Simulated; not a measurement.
**Ti2Cd(001) (I4/mmm bulk, slab 11 Å thick): what a tunnelling microscope would see**

Aim: relax Ti2Cd(001) (I4/mmm bulk, slab 11 Å thick), then simulate its STM images at several biases.

Program: an electronic-structure code. Level of theory: DFT PBE, scalar-relativistic, plane waves, PAW. These are calculated values, not measurements.

## 1. The system as given

It takes space group P4/nmm (No. 129, tetragonal). The conventional cell has a = 2.865 Å, b = 2.865 Å, c = 31.434 Å, α = 90.00°, β = 90.00°, γ = 90.00°. Around Ti (site symmetry 4mm) lie 4 Ti at 2.87 Å and 4 Cd at 3.11 Å. Cd (site symmetry 4mm) is surrounded by 4 Cd at 2.87 Å and 8 Ti at 3.11 Å. Around Ti (site symmetry 4mm) lie 8 Ti at 2.84 to 2.87 Å and 4 Cd at 3.11 Å.

Structure file:

```
CELL_PARAMETERS angstrom
2.86500 0.00000 0.00000
0.00000 2.86500 0.00000
0.00000 0.00000 31.43384
ATOMIC_POSITIONS crystal
Ti 0.00000 0.00000 0.31813
Cd 0.50000 0.50000 0.39327
Ti 0.00000 0.00000 0.46841
Ti 0.50000 0.50000 0.53159
Cd 0.00000 0.00000 0.60673
Ti 0.50000 0.50000 0.68187
```

Slab cut from the bulk at the bulk's listed lattice constants, lower half held.

## 2. Relaxing the atoms

Input file input.yaml:

```yaml
crystal:
  lattice:
    - [2.865, 0.0, 0.0]
    - [0.0, 2.865, 0.0]
    - [0.0, 0.0, 31.4338400526]
  atoms:
    - { symbol: Ti, position: [0.0, 0.0, 0.3181284877] }
    - { symbol: Cd, position: [0.5, 0.5, 0.3932678903] }
    - { symbol: Ti, position: [0.0, 0.0, 0.4684072929] }
    - { symbol: Ti, position: [0.5, 0.5, 0.5315927071] }
    - { symbol: Cd, position: [0.0, 0.0, 0.6067321097] }
    - { symbol: Ti, position: [0.5, 0.5, 0.6818715123] }
basis:
  ecutwfc: 420.0
  fft_grid_basis: typed
kpoints:
  mp_grid: { grid: [9, 9, 1] }
hamiltonian:
  xc: pbe
  pseudopotentials: { kind: paw }
scf:
  occupations: { method: gaussian, width: 0.1 }
output:
  forces: true
  eigenvalues: true
efield:
  axis: 3
  dipole_correction: true
  ramp_width: 0.04
relax:
  adjacent_minimum: "off"
  f_tol: 0.04
  max_steps: 40
  constraints: [{ sites: [0, 1, 2] }]
```

Started as:

```bash
dft run input.yaml --threads 1 --pin off --max-ram 2211MiB --backend cpu --events-out ev --progress --plain --runs-dir out
```

What it wrote (excerpt; [...] marks lines left out):

```text
Warning: RAYON_NUM_THREADS=1 ignored (pool sized by the plan → 1); use --threads N
[...]
Pseudopotentials: kind: paw
Pseudopotential: Ti, paw, valence charge 12, recommended cutoff 420 eV (normal), Ti.paw
Pseudopotential: Cd, paw, valence charge 20, recommended cutoff 420 eV (normal), Cd.paw
Functional definition: PBE
[...]
Crystal: 6 atoms, lattice volume = 258.016 Å³
Basis set: ecut = 420 eV, 5037 PW (Γ), exchange–correlation on 40×40×432 points (8 copies of the dense FFT grid, shifted against one another)
Bands: 53, of which v1, the nominal top of the filled ones, is band 44 counted from 1 (43 counted from 0)
Symmetry: 8 space group operations
k-points: 15 of 81
[...]
SCF iter   1: F=—  HF=-26505.309724 eV  |F-HF|=—  |Δ(HF+E_count)|=         —  Δρ=7.80e-3  dr2=3.38e0  ethr=1.77e-3  p=0.000 e·Å  D=4.53e-14 V/Å  ΔV_dip=-0.00 eV  dr2_dipole=5.27e-7  V_vac-E_F(+/−)=3.83/3.83 eV  ⟨swp⟩=8.3  Hψ=3242  notcnv=0
[...]
relax step   1: F+E_penalty+E_count = -26505.23968510 eV  Δ(F+E_penalty+E_count) = +0.000e0 eV  max|allowed force component| = 3.347e-1 eV/Å  Δτ_max = 0.0000 Å  (7 SCF iters, dr2 threshold 4.00e-5 eV, accepted)
[...]
relax step   3: F+E_penalty+E_count = -26505.25964599 eV  Δ(F+E_penalty+E_count) = -1.880e-2 eV  max|allowed force component| = 4.403e-2 eV/Å  Δτ_max = 0.0504 Å  (6 SCF iters, dr2 threshold 9.76e-6 eV, accepted)
[...]
relax step   4: F+E_penalty+E_count = -26505.26020646 eV  Δ(F+E_penalty+E_count) = -5.605e-4 eV  max|allowed force component| = 6.935e-3 eV/Å  Δτ_max = 0.0283 Å  (8 SCF iters, accepted)
SCF converged after 8 iterations
Free energy (F): -26505.260206 eV
[...]
E sigma→0 (E₀):  -26505.241643 eV
Entropy (-TS):   -0.037127 eV (-6.188 meV/atom)
Fermi energy:    3.808542 eV
Dipole field:    D = -0.002065 V/Å  (p = -0.002944 e·Å, saw-weighted, corrected)
Work function:   Φ+ = 4.1015 eV   Φ− = 4.0366 eV
Levels:          The Fermi level and band energies are counted from a zero that moves with the ramp; work functions are not
[...]
--- Forces (eV/Å), atoms counted from 1 ---
  atom   1  Ti     0.00000000     0.00000000     0.28209093
  atom   2  Cd     0.00000000     0.00000000    -0.35133266
  atom   3  Ti     0.00000000     0.00000000     0.07531278
  atom   4  Ti     0.00000000     0.00000000    -0.00693509
  atom   5  Cd     0.00000000     0.00000000    -0.00105189
  atom   6  Ti     0.00000000     0.00000000     0.00188107
[...]
--- Band table (eV; the first three rows and the last of 15) ---
[...]
--- Relaxed structure (4 steps of the walk, 4 accepted, 0 SCFs on fresh bases) ---
  F+E_penalty+E_count = -26505.26020646 eV   max|allowed force component| = 6.935e-3 eV/Å
  atoms:
    - { symbol: Ti, position: [0.0, 0.0, 0.31812848769999996] }
    - { symbol: Cd, position: [0.5, 0.5, 0.3932678903] }
    - { symbol: Ti, position: [0.0, 0.0, 0.4684072929] }
    - { symbol: Ti, position: [0.5, 0.5, 0.530397503282689] }
    - { symbol: Cd, position: [2.1847372842089064e-34, 0.0, 0.6063407159179742] }
    - { symbol: Ti, position: [0.5, 0.5, 0.6778619687364423] }
```

Wall time 84 s (1 thread of Arm Neoverse V2, shared host); peak memory 0.5 GiB.

The steps of the relaxation:

| step | E - E(step 1) (eV/cell) | largest force component (eV/Å) |
| --- | --- | --- |
| 1 | 0.0000 | 0.3347 |
| 2 | -0.0012 | 0.3952 |
| 3 | -0.0200 | 0.0440 |
| 4 | -0.0205 | 0.0069 |

Step 1 is the start.

A dipole layer in the vacuum cancels the field that periodic copies would set up if the slab's two faces differ.

Atoms 1, 2, 3, counted from 1, stay fixed.

This gives work function 4.10 eV (top face), 4.04 eV (bottom face).

## 3. Densities by energy window

The windows are in eV from the zero of bias; a denser mesh resolves them.

Input file input.yaml:

```yaml
crystal:
  lattice:
    - [2.865, 0.0, 0.0]
    - [0.0, 2.865, 0.0]
    - [0.0, 0.0, 31.4338400526]
  atoms:
    - { symbol: Ti, position: [0.0, 0.0, 0.3181284877] }
    - { symbol: Cd, position: [0.5, 0.5, 0.3932678903] }
    - { symbol: Ti, position: [0.0, 0.0, 0.4684072929] }
    - { symbol: Ti, position: [0.5, 0.5, 0.5303975033] }
    - { symbol: Cd, position: [0.0, 0.0, 0.6063407159] }
    - { symbol: Ti, position: [0.5, 0.5, 0.6778619687] }
basis:
  ecutwfc: 420.0
  fft_grid_basis: typed
kpoints:
  mp_grid: { grid: [20, 20, 1] }
hamiltonian:
  xc: pbe
  pseudopotentials: { kind: paw }
scf:
  occupations: { method: gaussian, width: 0.1 }
output:
  forces: true
  eigenvalues: true
  band_densities:
    - { e_range: [-2.0, -1.0] }
    - { e_range: [-1.0, -0.5] }
    - { e_range: [-0.5, -0.25] }
    - { e_range: [-0.25, 0.0] }
    - { e_range: [0.0, 0.25] }
    - { e_range: [0.25, 0.5] }
    - { e_range: [0.5, 1.0] }
    - { e_range: [1.0, 1.5] }
  band_residual_tolerance: 1.0e-05
  write_potential: true
  elf: true
  write_density: true
  volumetric_format: npy
efield:
  axis: 3
  dipole_correction: true
  ramp_width: 0.04
checkpoint:
  read: start.run
  write: ck
  compress: false
  write_wavefunctions: false
  write_every: 100000
```

Started as:

```bash
dft run input.yaml --threads 1 --pin off --max-ram 2211MiB --backend cpu --events-out ev --progress --plain --runs-dir out
```

What it wrote:

```text
Warning: RAYON_NUM_THREADS=1 ignored (pool sized by the plan → 1); use --threads N
Engine: dft, aarch64-unknown-linux-gnu
[... 4 set-up lines as earlier in the session ...]
  parameter kappa = 0.804
  parameter beta = 0.06672455060314922
  exchange = pbe_x(kappa = kappa, mu = beta*pi^2/3)
  correlation = pbe_c(beta = beta)
Crystal: 6 atoms, lattice volume = 258.016 Å³
Basis set: ecut = 420 eV, 5037 PW (Γ), exchange–correlation on 40×40×432 points (8 copies of the dense FFT grid, shifted against one another)
Bands: 53, of which v1, the nominal top of the filled ones, is band 44 counted from 1 (43 counted from 0)
[... 1 set-up line as earlier in the session ...]
Space group: P4mm (ITA 99), of the structure as read, at distance tolerance 6.4e-5 Å
k-points: 66 of 400
Non-local potential: Ti, projectors of the file, l = 0: 3, l = 1: 2, l = 2: 3, l = 3: 1
Non-local potential: Cd, projectors of the file, l = 0: 3, l = 1: 2, l = 2: 2, l = 3: 1
PAW form: soft (Blöchl's): semilocal exchange-correlation on the pseudo side does not see the compensation charge
PAW one-centre angular grid: Ti, 590 points (default); XC on 64 Gauss nodes
PAW one-centre angular grid: Cd, 590 points (default); XC on 64 Gauss nodes
Initial density: read from a saved state, or passed on in memory by an earlier SCF of this step, an earlier step, the calling program or the single point that the run made first
Stability of the state it starts from, as read at its close in the unpolarized treatment: not read negative (Ritz values of 1 − χ₀K, real part plus size of imaginary part, from 1.0 to 1.7, by its mixing steps under the symmetry group of the SCF that read it)
Initial wavefunctions: pseudopotential atomic-orbital guess
Functional: x = pbe(κ = 0.804, μ = 0.2195149727645171), c = pbe(β = 0.06672455060314922)
iter 1 solved again at ethr=6.55e-5 eV; its pass at ethr=3.10e-3 eV (dr2=5.76e-2 eV) is discarded
SCF iter   1: F=—  HF=-26505.255557 eV  |F-HF|=—  |Δ(HF+E_count)|=         —  Δρ=1.51e-3  dr2=6.07e-2  ethr=6.55e-5  p=-0.003 e·Å  D=-2.08e-3 V/Å  ΔV_dip=0.07 eV  dr2_dipole=7.27e-4  V_vac-E_F(+/−)=4.11/4.05 eV  ⟨swp⟩=2.2  Hψ=19436  notcnv=0
efield: sawtooth ramp at fractional position 0.9800 (handed on by an earlier solve), width 0.0400; the density the first Hamiltonian is built on has a dipole p = -0.003 e·Å; the dipole correction subtracts the counter field D = -2.08e-3 V/Å, which shifts the + side's vacuum level by +0.07 eV against the − side's; the planar-averaged density in the ramp window peaks in size at 3.2e-6 e/Å³
preconditioner: auto → LDOS  [metal: Δε(μ)=0.003 eV  Ē_g=6.265 eV  σ=0.100 eV  W_gap=0.02  n_scr=50 (ndim 8)  ℏωp=14.6 eV  f_vac=0.521  D(μ)=7.87/eV (n_scr^D=58)  β→1.0]
SCF iter   2: F=—  HF=-26505.254311 eV  |F-HF|=—  |Δ(HF+E_count)|=   1.25e-3  Δρ=4.38e-4  dr2=2.86e-4  ethr=6.55e-5  p=-0.003 e·Å  D=-2.01e-3 V/Å  ΔV_dip=0.06 eV  dr2_dipole=4.04e-6  V_vac-E_F(+/−)=4.09/4.03 eV  ⟨swp⟩=1.0  Hψ=3498  notcnv=0
SCF iter   3: F=—  HF=-26505.254474 eV  |F-HF|=—  |Δ(HF+E_count)|=   1.63e-4  Δρ=1.85e-4  dr2=6.14e-5  ethr=3.25e-7  p=-0.003 e·Å  D=-1.97e-3 V/Å  ΔV_dip=0.06 eV  dr2_dipole=5.41e-7  V_vac-E_F(+/−)=4.09/4.03 eV  ⟨swp⟩=2.5  Hψ=5964  notcnv=0
SCF iter   4: F=—  HF=-26505.254369 eV  |F-HF|=—  |Δ(HF+E_count)|=   1.05e-4  Δρ=5.67e-5  dr2=4.79e-6  ethr=6.97e-8  p=-0.003 e·Å  D=-1.94e-3 V/Å  ΔV_dip=0.06 eV  dr2_dipole=1.51e-7  V_vac-E_F(+/−)=4.09/4.03 eV  ⟨swp⟩=2.0  Hψ=5841  notcnv=0
SCF iter   5: F=—  HF=-26505.254374 eV  |F-HF|=—  |Δ(HF+E_count)|=   5.96e-6  Δρ=2.63e-5  dr2=1.90e-6  ethr=5.44e-9  p=-0.003 e·Å  D=-1.92e-3 V/Å  ΔV_dip=0.06 eV  dr2_dipole=1.14e-8  V_vac-E_F(+/−)=4.09/4.03 eV  ⟨swp⟩=3.1  Hψ=7447  notcnv=0
SCF iter   6: F=—  HF=-26505.254375 eV  |F-HF|=—  |Δ(HF+E_count)|=   5.43e-7  Δρ=1.14e-5  dr2=2.09e-7  ethr=2.16e-9  p=-0.003 e·Å  D=-1.91e-3 V/Å  ΔV_dip=0.06 eV  dr2_dipole=5.96e-9  V_vac-E_F(+/−)=4.09/4.03 eV  ⟨swp⟩=2.4  Hψ=6114  notcnv=0
SCF iter   7: F=-26505.254375 eV  HF=-26505.254375 eV  |F-HF|=4.05e-8  |Δ(HF+E_count)|=   2.00e-7  Δρ=3.96e-6  dr2=2.69e-8  ethr=1.14e-10  p=-0.003 e·Å  D=-1.91e-3 V/Å  ΔV_dip=0.06 eV  dr2_dipole=1.58e-9  V_vac-E_F(+/−)=4.09/4.03 eV  ⟨swp⟩=20.3  Hψ=27754  notcnv=0
SCF 1 converged in 7 iterations: F = -26505.254375 eV  dr2 = 2.69e-8
NSCF: frozen V_eff on 63 k-points
efield: sawtooth ramp at fractional position 0.9800 (kept from the solve that this one continues, or follows in the run), width 0.0400; the density the first Hamiltonian is built on has a dipole p = -0.003 e·Å; the dipole correction subtracts the counter field D = -1.91e-3 V/Å, which shifts the + side's vacuum level by +0.06 eV against the − side's; the planar-averaged density in the ramp window peaks in size at 3.3e-6 e/Å³
WARN: The output density's exchange-correlation potential varies sharply where the density is thin. Do not read a vacuum level from v_tot or v_xc, or from such a field of the output density. On a cell that repeats whose density bears no net charge and no dipole along the vacuum's axis use v_es (v_loc + v_h of the components); under efield.dipole_correction with no amplitude use v_es + v_field, which holds any external_charges[].barrier, or the levels of the report's work_function block, which leave it out; under a non-zero efield.amplitude the vacuum is tilted and has no level; on a cell that repeats and bears such a dipole with no correction it is tilted too, and efield.dipole_correction with no amplitude gives each side of its ramp a level where efield: is served; in a cell that repeats whose density bears a net charge (total_charge, or a fill off its count) it is curved and has none; of a slab under crystal.periodic whose density bears no net charge use v_es, which has a level on each side, short of where the two are joined; of another it falls or rises all the way out and has none; of a slab beside external_charges read slab_vacuum_level instead, which it has where they leave it neutral. The grid or the basis barely resolves most such structure, and the values can differ between equally converged runs; as a rule a tighter scf.convergence.dr2_threshold does not remove it. Where the density itself ripples (under the LDA too) a higher basis.ecutwfc lessens it. The files hold the spikes' plane waves up to the density's cutoff. Files: v_tot_of_output_density and the like, and their columns of v_z.tsv (output.write_potential); v_xc_of_output_density and the like, and their columns of v_comp_z.tsv (output.write_potential_components). Measured: with its Gaussian average of σ = 0.25 Å subtracted twice, the exchange-correlation potential is over 0.1 eV at 4 of the grid points where the equally averaged density (valence and model cores) is under 1e-3 e/Å³, and 0.130 eV at the most among them, at an averaged density of 2.6e-9 e/Å³. The input density's (outcome.potential() and, of a run that writes arrays, v_tot and v_xc) is over 0.1 eV, so measured, at 93 points of its own thin density, 0.157 eV at the most. See output.write_potential in the manual, Limitations
SCF converged after 7 iterations
Free energy (F): -26505.254375 eV
Harris-Foulkes:  -26505.254375 eV  (|F-HF|=4.05e-8)
Internal energy: -26505.214849 eV  (E = F + TS)
E sigma→0 (E₀):  -26505.234612 eV
Entropy (-TS):   -0.039527 eV (-6.588 meV/atom)
Fermi energy:    3.799797 eV
Dipole field:    D = -0.001955 V/Å  (p = -0.002787 e·Å, saw-weighted, corrected)
Work function:   Φ+ = 4.0939 eV   Φ− = 4.0324 eV
Levels:          The Fermi level and band energies are counted from a zero that moves with the ramp; work functions are not
--- Per-component energies (eV) ---
  E_band       = -2299.210120
  E_kinetic    = 2093.083536
  E_local      = -162317.705057  (includes V_loc(G=0)·N_el)
  E_nonlocal   = 98.427688
  E_hartree    = 80256.036515
  E_xc         = -741.925025
  E_vxc        = -929.207772  (∫ρ·V_xc dr)
  E_paw        = -12352.190774  (= ΣΔE_a)
  E_vpaw       = -1755.855047  (= ΣTr[D̂ρ^β])
  E_aug_tail   = 0.000487  (compensation charges beyond the density's cutoff)
  E_efield     = 0.000003  (sawtooth field / dipole correction)
  E_vefield    = -0.004313  (∫n·V_field dr)
  E_ewald      = 66459.057779
  E_smearing   = -0.039527  (= −TS)
  E_closure    = 0.000000  (closes the sum)
  Σ components = -26505.254375   (vs F -26505.254375, Δ=0.00e0)
--- Forces (eV/Å), atoms counted from 1 ---
  atom   1  Ti     0.00000000     0.00000000     0.30453669
  atom   2  Cd     0.00000000     0.00000000    -0.35321097
  atom   3  Ti    -0.00000000     0.00000000     0.05225948
  atom   4  Ti     0.00000000     0.00000000     0.02566933
  atom   5  Cd     0.00000000     0.00000000     0.00772868
  atom   6  Ti    -0.00000000     0.00000000    -0.03695133
  max |Σ_I F_I| component: 3.19e-5 eV/Å
--- Band table (eV; the first three rows and the last of 66) ---
  k-point 0: bands = ["-98.8538", "-98.8347", "-59.8808", "-59.8808", "-59.8638", "-59.8638", "-59.8550", "-59.8329", "-53.2629", "-53.2331", "-53.0613", "-52.9435", "-29.6916", "-29.6643", "-29.4450", "-29.2183", "-29.2183", "-29.1926", "-29.1926", "-29.1379", "-29.1379", "-29.0508", "-28.9742", "-28.9742", "-5.7860", "-5.7645", "-5.3923", "-5.3584", "-4.3967", "-4.3967", "-4.3664", "-4.3664", "-4.1127", "-4.0923", "-3.6407", "-3.4157", "-1.0963", "-0.1847", "1.1276", "1.6560", "2.3251", "3.0477", "3.0487", "3.4065", "3.8035", "3.8303", "3.8412", "3.8840", "5.1021", "5.1021", "5.7289", "5.7289", "5.7381"]
  k-point 1: bands = ["-98.8537", "-98.8346", "-59.8822", "-59.8807", "-59.8652", "-59.8637", "-59.8549", "-59.8328", "-53.2618", "-53.2319", "-53.0594", "-52.9431", "-29.6905", "-29.6632", "-29.4433", "-29.2283", "-29.2175", "-29.2027", "-29.1918", "-29.1552", "-29.1361", "-29.0439", "-28.9836", "-28.9743", "-5.7674", "-5.7459", "-5.3701", "-5.3366", "-4.4233", "-4.3948", "-4.3929", "-4.3645", "-4.1264", "-4.1058", "-3.5982", "-3.3770", "-1.0350", "-0.1267", "1.1675", "1.6958", "2.3502", "3.0757", "3.0765", "3.4162", "3.8134", "3.8484", "3.8556", "3.8816", "5.0880", "5.1077", "5.7324", "5.7344", "5.7433"]
  k-point 2: bands = ["-98.8534", "-98.8343", "-59.8864", "-59.8804", "-59.8694", "-59.8634", "-59.8545", "-59.8325", "-53.2584", "-53.2286", "-53.0539", "-52.9417", "-29.6873", "-29.6600", "-29.4389", "-29.2572", "-29.2317", "-29.2151", "-29.1967", "-29.1893", "-29.1306", "-29.0326", "-29.0103", "-28.9748", "-5.7200", "-5.6983", "-5.3008", "-5.2684", "-4.4982", "-4.4673", "-4.3893", "-4.3591", "-4.1658", "-4.1450", "-3.4688", "-3.2585", "-0.8557", "0.0426", "1.2835", "1.8098", "2.4244", "3.1527", "3.1563", "3.4393", "3.7663", "3.8821", "3.8930", "3.9734", "5.0450", "5.1223", "5.5706", "5.7500", "5.7525"]
  k-point 65: bands = ["-98.8462", "-98.8272", "-59.9343", "-59.9343", "-59.9172", "-59.9172", "-59.8453", "-59.8233", "-53.1696", "-53.1394", "-52.9111", "-52.9017", "-29.6055", "-29.5771", "-29.5642", "-29.5642", "-29.5433", "-29.5433", "-29.5401", "-29.5401", "-29.2750", "-29.2750", "-29.1634", "-29.1511", "-5.6397", "-5.6064", "-5.0920", "-5.0920", "-5.0532", "-5.0532", "-4.3917", "-4.3591", "-3.6267", "-3.6125", "1.6644", "1.6716", "2.1452", "2.1973", "2.5078", "2.5078", "3.3728", "3.3728", "3.6829", "3.6829", "4.8305", "4.8305", "5.3247", "5.3419", "6.0110", "6.0192", "6.1472", "6.1472", "7.4545"]
--- Band densities, each state counted as filled ---
  window                                       electrons  max residual (eV)  cut levels
  e_range: [-2, -1]                             5.705000             3.5e-9           0
  e_range: [-1, -0.5]                           3.320000             3.5e-9           0
  e_range: [-0.5, -0.25]                        2.845000             3.3e-9           0
  e_range: [-0.25, 0]                           1.830000             5.7e-9           0
  e_range: [0, 0.25]                            2.400000             3.6e-6           0
  e_range: [0.25, 0.5]                          2.060000             3.4e-6           0
  e_range: [0.5, 1]                             3.400000             3.3e-6           0
  e_range: [1, 1.5]                             6.060000             3.8e-6           0
```

It took 3.6 min on 1 thread of Arm Neoverse V2, shared host; peak memory 1 GiB.

Read from this run: work function 4.09 eV (top face), 4.03 eV (bottom face).

band_densities.tsv:

```
# window	n_electrons	max_residual_ev	n_cut_levels
# fermi_ev = 3.799797
# range_zeros_ev = 3.799797
# range_zeros_ev: from where a range's energies are measured, in spin up and in spin down where the run solves two channels
e_range_-2_-1	5.705000	3.488e-9	0
e_range_-1_-0.5	3.320000	3.489e-9	0
e_range_-0.5_-0.25	2.845000	3.304e-9	0
e_range_-0.25_0	1.830000	5.686e-9	0
e_range_0_0.25	2.400000	3.622e-6	0
e_range_0.25_0.5	2.060000	3.375e-6	0
e_range_0.5_1	3.400000	3.314e-6	0
e_range_1_1.5	6.060000	3.844e-6	0
```

(Continued in part 2 of 2.)
